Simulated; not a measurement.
The system is CoMo.

```
Mo Co
1.0
     2.69493    0.00000    0.00000
    -1.34746    2.33388    0.00000
     0.00000    0.00000    4.18362
Mo Co
1 1
Direct
  0.33333 0.66667 0.00000
  0.66667 0.33333 0.50000
```

The cell comes from a database or a generator and needn't be the stable form of this composition.

```yaml
Program: an electronic-structure code
Task: relaxation of cell and atoms
Functional: BLYP
Dispersion: D3(BJ)
Potentials_or_basis: built-in PAW
Cutoff: "420 eV (not typed: the program's choice for these potentials)"
k_mesh: 11 × 11 × 7
Occupations: fermi-dirac, width 0.05 eV
Spin: collinear spin, ferromagnetic start
Starting_moments: "[1.0, 2.0] μB"
```

At the start: volume 13.16 Å³/atom.

Question: How do energy, volume and symmetry change on relaxing?

Answer: It ends after 6 steps and the volume is 12.86 Å³/atom (-2.2 %); space group P-6m2 (No. 187, to 0.05 Å); moment 0.38 μB per cell.

The path:
```
step  energy change (eV)  largest force (eV/Å)  volume (Å³)
   1              0.0000                0.0000        26.31
   2             -0.0092                0.0000        25.53
   3             -0.0104                0.0000        25.74
   4             -0.0104                0.0000        25.73
   5             -0.0104                0.0000        25.72
   6             -0.0101                0.0000        25.72
```

Final structure:
```cif
data_structure
_symmetry_space_group_name_H-M 'P 1'
_symmetry_Int_Tables_number 1
_cell_length_a 2.6726
_cell_length_b 2.6726
_cell_length_c 4.1586
_cell_angle_alpha 90.000
_cell_angle_beta 90.000
_cell_angle_gamma 120.000
_cell_volume 25.72
loop_
_atom_site_label
_atom_site_type_symbol
_atom_site_fract_x
_atom_site_fract_y
_atom_site_fract_z
_atom_site_occupancy
Mo1 Mo 0.33333 0.66667 0.00000 1
Co1 Co 0.66667 0.33333 0.50000 1
```

Caveat: the plane-wave basis is chosen anew once the cell has moved, so the energies of steps on either side of that aren't comparable; pairwise dispersion overbinds metals, which lowers pressure and volume; the PAW data sets come from PBE, with cores solved anew for the run's functional, which leaves a small shift of forces and pressure.

Timing: the BLYP+D3(BJ) cell relaxation behind this (2 atoms in its input) needed 80 s (wall time) on 2 threads of Intel Xeon at 2.5 GHz (Skylake/Cascade Lake), with a peak memory of 0.43 GiB. The command was `dft run input.yaml --threads 2 --pin off --max-ram 5632MiB --backend cpu --events-out ev --progress --plain --runs-dir out`. The host was shared with other jobs. The program was a development build.
